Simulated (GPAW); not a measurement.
Runs of GPAW 26.7.0 on Co3Ir. The structure is cubic, space group Pm-3m (No. 221). Conventional cell: a = 3.583 Å, b = 3.583 Å, c = 3.583 Å, α = 90.00°, β = 90.00°, γ = 90.00°. Ir (site symmetry m-3m) has 12 Co at 2.53 Å as nearest neighbours. Co (site symmetry 4/mmm) is surrounded by 4 Ir at 2.53 Å and 8 Co at 2.53 Å. The cell comes from a database or a generator and needn't be the stable form of this composition.

```tsv
task	level	U	cell	k mesh	optimizer	fmax	max steps	convergence	band path	gap on the mesh (eV)	pressure (GPa)	moment (μB)	relaxed volume (Å³/atom)
relaxation of cell and atoms	PBEsol+D3(BJ)	-	relaxed	6 × 6 × 6	BFGS	0.02 eV/Å	60	density=1e-05 forces=0.0001	-	none	-0.2	3.36	(c)
band structure	PBEsol+U	Co d U = 8 eV	as given	8 × 8 × 8	-	-	-	-	GXMGRX,MR	-	44.2	7.48	-
band structure	PBEsol+U	Co d U = 3 eV	as given	8 × 8 × 8	-	-	-	-	GXMGRX,MR	-	13.6	6.91	-
band structure	PBEsol	-	as given	6 × 6 × 6	-	-	-	-	GXMGRX,MR	-	-6.1	3.87	-
band structure	PBEsol+U	Co d U = 2 eV	as given	8 × 8 × 8	-	-	-	-	GXMGRX,MR	-	9.2	(b)	-
single point	PBEsol	-	as given	8 × 8 × 8	-	-	-	-	-	none	-2.9	4.75	-
relaxation of cell and atoms	PBEsol+D3	-	relaxed	6 × 6 × 6	BFGS	0.02 eV/Å	60	density=1e-05 forces=0.0001	-	none	-0.2	3.35	10.93
relaxation of cell and atoms	PBEsol+D4	-	relaxed	6 × 6 × 6	BFGS	0.02 eV/Å	60	density=1e-05 forces=0.0001	-	none	-0.1	3.43	(a)
```

Alike in all rows: potentials or basis PAW data sets generated in the run's folder for this functional, pw; spin collinear, ferromagnetic start; cutoff (eV) 600; smearing fermi-dirac 0.05 eV.

Question: Estimate the missing entries.

Answer: (a) 11.05; (b) 6.81; (c) 10.95.

Caveats: each step starts from the last one's moments, so a moment once lost doesn't come back (some runs); the real-space grid changes only in steps as the cell moves (some runs); pairwise dispersion overbinds metals, which lowers pressure and volume (some runs); the U is typed as a test and isn't derived for this compound (some runs); the pressure on the cell as given is tens of GPa (some runs).

A k mesh can miss the band edges, and the runs leave out spin-orbit coupling on Ir.

A gap of «none» marks a metal or a gap under the smearing width.

Not every run made on this cell is shown here.

Wall time of the runs with 4 atoms in the input: PBEsol+D3 cell relaxation, 1.7 min; PBEsol+D3(BJ) cell relaxation, 1.8 min; PBEsol+D4 cell relaxation, 1.8 min; PBEsol single point, 2.5 min; PBEsol band structure, 3.3 min; PBEsol+U band structure (3 runs), 4.9 to 6.8 min each. They ran on one thread of various AMD EPYC, Arm Neoverse and Intel Xeon processors. The times give a sense of scale, and aren't a controlled comparison. The hosts were shared with other jobs.
